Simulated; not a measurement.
**MgO2: random displacements**

The task, for MgO2: compute energies and forces of randomly disturbed cells.

Program: an electronic-structure code. Level of theory: DFT PBEsol, scalar-relativistic, plane waves, PAW. These are calculated values, not measurements.

### 1 Starting point

Symmetry: R-3m, No. 166, trigonal system. The conventional cell has a = 3.210 Å, b = 3.210 Å, c = 10.482 Å, α = 90.00°, β = 90.00°, γ = 120.00°. Mg (site symmetry -3m) has 6 O at 2.11 Å as nearest neighbours. O (site symmetry 3m) is surrounded by 1 O at 1.49 Å and 3 Mg at 2.11 Å.

Structure file:

```xyz
12
Lattice="-3.2095 -1.8530 3.4940 3.2095 -1.8530 3.4940 0.0000 3.7060 3.4940" Properties=species:S:1:pos:R:3 pbc="T T T"
Mg    0.0000    0.0000    0.0000
Mg    0.0000   -1.8530    3.4940
Mg   -1.6048    0.9265    3.4940
Mg    1.6048    0.9265    3.4940
O     0.0000    0.0000    4.4945
O     0.0000   -1.8530    7.9885
O    -1.6048    0.9265    7.9885
O     1.6048    0.9265    7.9885
O     0.0000    0.0000    5.9874
O     0.0000    1.8530    2.4935
O     1.6048   -0.9265    2.4935
O    -1.6048   -0.9265    2.4935
```

It goes back to an entry of the Materials Project, which need not be the stable form.

The cell is taken as given, not relaxed at this level.

### 2 Zero of the scan

input.yaml

```yaml
crystal:
  lattice:
    - [-3.209522032, -1.8530184092, 3.4939788749]
    - [3.209522032, -1.8530184092, 3.4939788749]
    - [0.0, 3.7060368183, 3.4939788749]
  atoms:
    - { symbol: Mg, position: [0.0, 0.0, 0.0] }
    - { symbol: Mg, position: [0.5, 0.5, 0.0] }
    - { symbol: Mg, position: [0.5, 0.0, 0.5] }
    - { symbol: Mg, position: [0.0, 0.5, 0.5] }
    - { symbol: O, position: [0.428786, 0.428786, 0.428786] }
    - { symbol: O, position: [0.928786, 0.928786, 0.428786] }
    - { symbol: O, position: [0.928786, 0.428786, 0.928786] }
    - { symbol: O, position: [0.428786, 0.928786, 0.928786] }
    - { symbol: O, position: [0.571214, 0.571214, 0.571214] }
    - { symbol: O, position: [0.071214, 0.071214, 0.571214] }
    - { symbol: O, position: [0.071214, 0.571214, 0.071214] }
    - { symbol: O, position: [0.571214, 0.071214, 0.071214] }
basis:
  ecutwfc: 420
kpoints:
  mp_grid: { grid: [6, 6, 6] }
hamiltonian:
  xc: pbesol
scf:
  occupations: { method: methfessel_paxton, width: 0.2 }
output:
  forces: true
  stress: true
  eigenvalues: true
```

The run is started by

```console
$ dft run input.yaml --threads 1 --pin off --max-ram 2560MiB --backend cpu --events-out ev --progress --plain --runs-dir out
```

The log of the run, cut to the lines that bear on the results:

```text
Warning: RAYON_NUM_THREADS=1 ignored (pool sized by the plan → 1); use --threads N
[...]
Pseudopotentials: kind: paw
Pseudopotential: Mg, paw, valence charge 10, recommended cutoff 420 eV (normal), Mg.paw
Pseudopotential: O, paw, valence charge 6, recommended cutoff 420 eV (normal), O.paw
Functional definition: PBEsol
[...]
Crystal: 12 atoms, lattice volume = 124.679 Å³
Basis set: ecut = 420 eV, 2483 PW (Γ), exchange–correlation on 72×72×72 points (8 copies of the dense FFT grid, shifted against one another)
Bands: 56, of which v1, the nominal top of the filled ones, is band 44 counted from 1 (43 counted from 0)
Symmetry: 48 space group operations
Space group: R-3m (ITA 166), of the structure as read, at distance tolerance 5.0e-5 Å
k-points: 32 of 216
[...]
SCF iter   1: F=—  HF=-12134.627770 eV  |F-HF|=—  |Δ(HF+E_count)|=         —  Δρ=1.35e-2  dr2=1.99e-1  ethr=1.77e-3  ⟨swp⟩=5.6  Hψ=7263  notcnv=0  defer=7
[...]
SCF iter   6: F=-12134.568609 eV  HF=-12134.568609 eV  |F-HF|=9.69e-9  |Δ(HF+E_count)|=   9.61e-7  S|Δr|=    0.00e0  Δρ=9.54e-6  dr2=9.80e-8  ethr=1.14e-10  ⟨swp⟩=7.1  Hψ=7650  notcnv=0
[...]
SCF converged after 6 iterations
Stability not checked: this state was not tested for a lower state beside it, because cold or Methfessel-Paxton smearing, or corrected tetrahedra, fill the levels in a way that the test cannot read (fill_not_monotonic; see scf.lower_state_search)
Free energy (F): -12134.568609 eV
[...]
E sigma→0 (E₀):  -12134.568609 eV
Fermi energy:    7.438234 eV
Step filling:    the computed levels leave a gap of 2.2331 eV = 11.2 smearing widths at the electron count; against every level under it full and every level over it empty, smearing changes F+E_penalty+E_count by +2.99e-14 meV and its σ→0 estimate by -4.51e-13 meV
[...]
--- Forces (eV/Å), atoms counted from 1 ---
  atom   1  Mg     0.00000000     0.00000000    -0.00000000
  atom   2  Mg     0.00000000    -0.00000000     0.00000000
  atom   3  Mg     0.00000000    -0.00000000    -0.00000000
  atom   4  Mg     0.00000000     0.00000000    -0.00000000
  atom   5  O      0.00000000    -0.00000000     0.30390937
  atom   6  O     -0.00000000    -0.00000000     0.30390937
  atom   7  O      0.00000000    -0.00000000     0.30390937
  atom   8  O      0.00000000    -0.00000000     0.30390937
[...]
--- Stress (GPa, compression-positive) ---
       -3.745162       0.000000       0.000000
       -0.000000      -3.745162       0.000000
       -0.000000       0.000000      -7.002716
  P = ⅓ Tr σ = -4.8310 GPa (-48.310 kbar)
--- Band table (eV; the first three rows and the last of 32) ---
[...]
```

It took 3.2 s on 1 thread of AMD EPYC 9R45 (Zen 5), shared host; peak memory 0.49 GiB.

The cell is repeated 4 times, 12 atoms in all. The reference gives a free energy of -12134.5686 eV, pressure -4.83 GPa, largest force 0.304 eV/Å and gap on the mesh 2.23 eV.

### 3 Next: random displacements

All atoms are moved at random with no net shift, in some cells together with a random strain.

### 4 At rms move = 0.392 Å

input.yaml

```yaml
crystal:
  lattice:
    - [-2.8427827771, -2.1153023767, 3.3744258841]
    - [2.9562203915, -1.8015223713, 3.6450401846]
    - [0.3284602631, 3.4238401619, 3.2482805339]
  atoms:
    - { symbol: Mg, position: [-0.063351306, 0.0833996555, -0.0302752617] }
    - { symbol: Mg, position: [0.5286997046, 0.473342878, -0.0103962907] }
    - { symbol: Mg, position: [0.4786752646, -0.0097740235, 0.3983166676] }
    - { symbol: Mg, position: [0.0211774846, 0.5083952467, 0.4773712919] }
    - { symbol: O, position: [0.4957026286, 0.4165830191, 0.3968292488] }
    - { symbol: O, position: [0.9067427762, 0.9206732486, 0.5141548353] }
    - { symbol: O, position: [0.9639886493, 0.4760063051, 0.9488844869] }
    - { symbol: O, position: [0.3465213239, 0.9563015327, 0.9134050807] }
    - { symbol: O, position: [0.5741164987, 0.6127202853, 0.6261578521] }
    - { symbol: O, position: [0.0651327401, 0.0429458508, 0.6150504148] }
    - { symbol: O, position: [0.1515019962, 0.5015865023, 0.0403521711] }
    - { symbol: O, position: [0.5310922392, 0.0178194994, 0.1101495031] }
basis:
  ecutwfc: 420
kpoints:
  mp_grid: { grid: [6, 6, 6] }
hamiltonian:
  xc: pbesol
scf:
  occupations: { method: methfessel_paxton, width: 0.2 }
output:
  forces: true
  stress: true
  eigenvalues: true
```

The run is started by

```console
$ dft run input.yaml --threads 1 --pin off --max-ram 2560MiB --backend cpu --events-out ev --progress --plain --runs-dir out
```

The log of the run, cut to the lines that bear on the results:

```text
Warning: RAYON_NUM_THREADS=1 ignored (pool sized by the plan → 1); use --threads N
[...]
[... 4 set-up lines as earlier in the session ...]
[...]
Crystal: 12 atoms, lattice volume = 106.045 Å³
Basis set: ecut = 420 eV, 2069 PW (Γ), exchange–correlation on 72×72×64 points (8 copies of the dense FFT grid, shifted against one another)
Bands: 56, of which v1, the nominal top of the filled ones, is band 44 counted from 1 (43 counted from 0)
Symmetry: 1 space group operations
Space group: P1 (ITA 1), of the structure as read, at distance tolerance 4.7e-5 Å
k-points: 112 of 216 (time reversal used)
[...]
Fermi energy:    9.550171 eV
Step filling:    the computed levels leave a gap of 0.0946 eV = 0.5 smearing widths at the electron count; against every level under it full and every level over it empty, smearing changes F+E_penalty+E_count by +5.638 meV and its σ→0 estimate by +1.283 meV
[...]
--- Forces (eV/Å), atoms counted from 1 ---
  atom   1  Mg    -1.51922725     3.28819909     0.54650731
  atom   2  Mg     1.83433344     2.32975460     2.74219947
  atom   3  Mg     4.78438602    28.69729612    17.81680639
  atom   4  Mg    -0.14082978     0.13426041     0.68403918
  atom   5  O      0.88997808     1.94443821     0.32553170
  atom   6  O     -0.27666900    -0.84718345    -5.56448548
  atom   7  O      7.49668215     2.52996502   -21.29233653
  atom   8  O     -1.27788548    -0.45449881     2.22147409
[...]
--- Stress (GPa, compression-positive) ---
       31.750110       3.978646     -12.387916
        3.978512      75.827079      32.984781
      -12.387998      32.984699      74.026463
  P = ⅓ Tr σ = 60.5346 GPa (605.346 kbar)
--- Band table (eV; the first three rows and the last of 112) ---
[...]
```

Run time: 18 s. Hardware: 1 thread of AMD EPYC 9R45 (Zen 5), shared host; peak memory 0.71 GiB.

### 5 Point rms move = 0.209 Å

input.yaml

```yaml
crystal:
  lattice:
    - [-3.2530784285, -1.8804077567, 3.4853315605]
    - [3.2817847835, -1.8805763206, 3.5116114352]
    - [0.0142071969, 3.645263924, 3.4370997547]
  atoms:
    - { symbol: Mg, position: [-0.0026774755, 0.0126081899, 0.0197051259] }
    - { symbol: Mg, position: [0.5388895659, 0.4531405156, -0.0029197893] }
    - { symbol: Mg, position: [0.437648235, 0.0224282613, 0.509861366] }
    - { symbol: Mg, position: [0.0310205324, 0.5027239982, 0.485589711] }
    - { symbol: O, position: [0.4327356651, 0.399792919, 0.4307199806] }
    - { symbol: O, position: [0.9279664122, 0.9287587604, 0.3676141385] }
    - { symbol: O, position: [0.9355623187, 0.4539383226, 0.9095584053] }
    - { symbol: O, position: [0.4159994523, 0.9307127939, 0.9219782038] }
    - { symbol: O, position: [0.5784252067, 0.6097355386, 0.6010828882] }
    - { symbol: O, position: [0.0747280553, 0.0738369159, 0.5950135309] }
    - { symbol: O, position: [0.0899013049, 0.5367021398, 0.0889530106] }
    - { symbol: O, position: [0.539800727, 0.0756216448, 0.0728434286] }
basis:
  ecutwfc: 420
kpoints:
  mp_grid: { grid: [6, 6, 6] }
hamiltonian:
  xc: pbesol
scf:
  occupations: { method: methfessel_paxton, width: 0.2 }
output:
  forces: true
  stress: true
  eigenvalues: true
```

The run is started by

```console
$ dft run input.yaml --threads 1 --pin off --max-ram 2560MiB --backend cpu --events-out ev --progress --plain --runs-dir out
```

The log of the run, cut to the lines that bear on the results:

```text
Warning: RAYON_NUM_THREADS=1 ignored (pool sized by the plan → 1); use --threads N
[...]
[... 4 set-up lines as earlier in the session ...]
[...]
Crystal: 12 atoms, lattice volume = 125.574 Å³
Basis set: ecut = 420 eV, 2469 PW (Γ), exchange–correlation on 72×72×72 points (8 copies of the dense FFT grid, shifted against one another)
Bands: 56, of which v1, the nominal top of the filled ones, is band 44 counted from 1 (43 counted from 0)
[... 1 set-up line as earlier in the session ...]
Space group: P1 (ITA 1), of the structure as read, at distance tolerance 5.0e-5 Å
k-points: 112 of 216 (time reversal used)
[...]
Fermi energy:    6.287620 eV
Step filling:    the computed levels leave a gap of 0.2627 eV = 1.3 smearing widths at the electron count; against every level under it full and every level over it empty, smearing changes F+E_penalty+E_count by +0.885 meV and its σ→0 estimate by -0.486 meV
[...]
--- Forces (eV/Å), atoms counted from 1 ---
  atom   1  Mg    -0.19058652    -4.45267470    -2.29097216
  atom   2  Mg     2.23710954     0.01402356     0.58681069
  atom   3  Mg    -3.74711925    -1.16771510     0.40013220
  atom   4  Mg     1.18310362     0.99525780     0.17760536
  atom   5  O      0.94649619    -1.17000891     2.90574293
  atom   6  O     -0.13873434     5.40534320     4.50353843
  atom   7  O     -0.79307518     0.52569306     0.71316796
  atom   8  O     -0.12321752     0.44383449     0.95441864
[...]
--- Stress (GPa, compression-positive) ---
        1.138680       0.519422      -1.534855
        0.519421      14.093748       2.522020
       -1.534854       2.522021      -6.754449
  P = ⅓ Tr σ = 2.8260 GPa (28.260 kbar)
--- Band table (eV; the first three rows and the last of 112) ---
[...]
```

Run time: 27 s. Hardware: 1 thread of AMD EPYC 9R45 (Zen 5), shared host; peak memory 0.78 GiB.

(Part 1 of 2 ends here.)
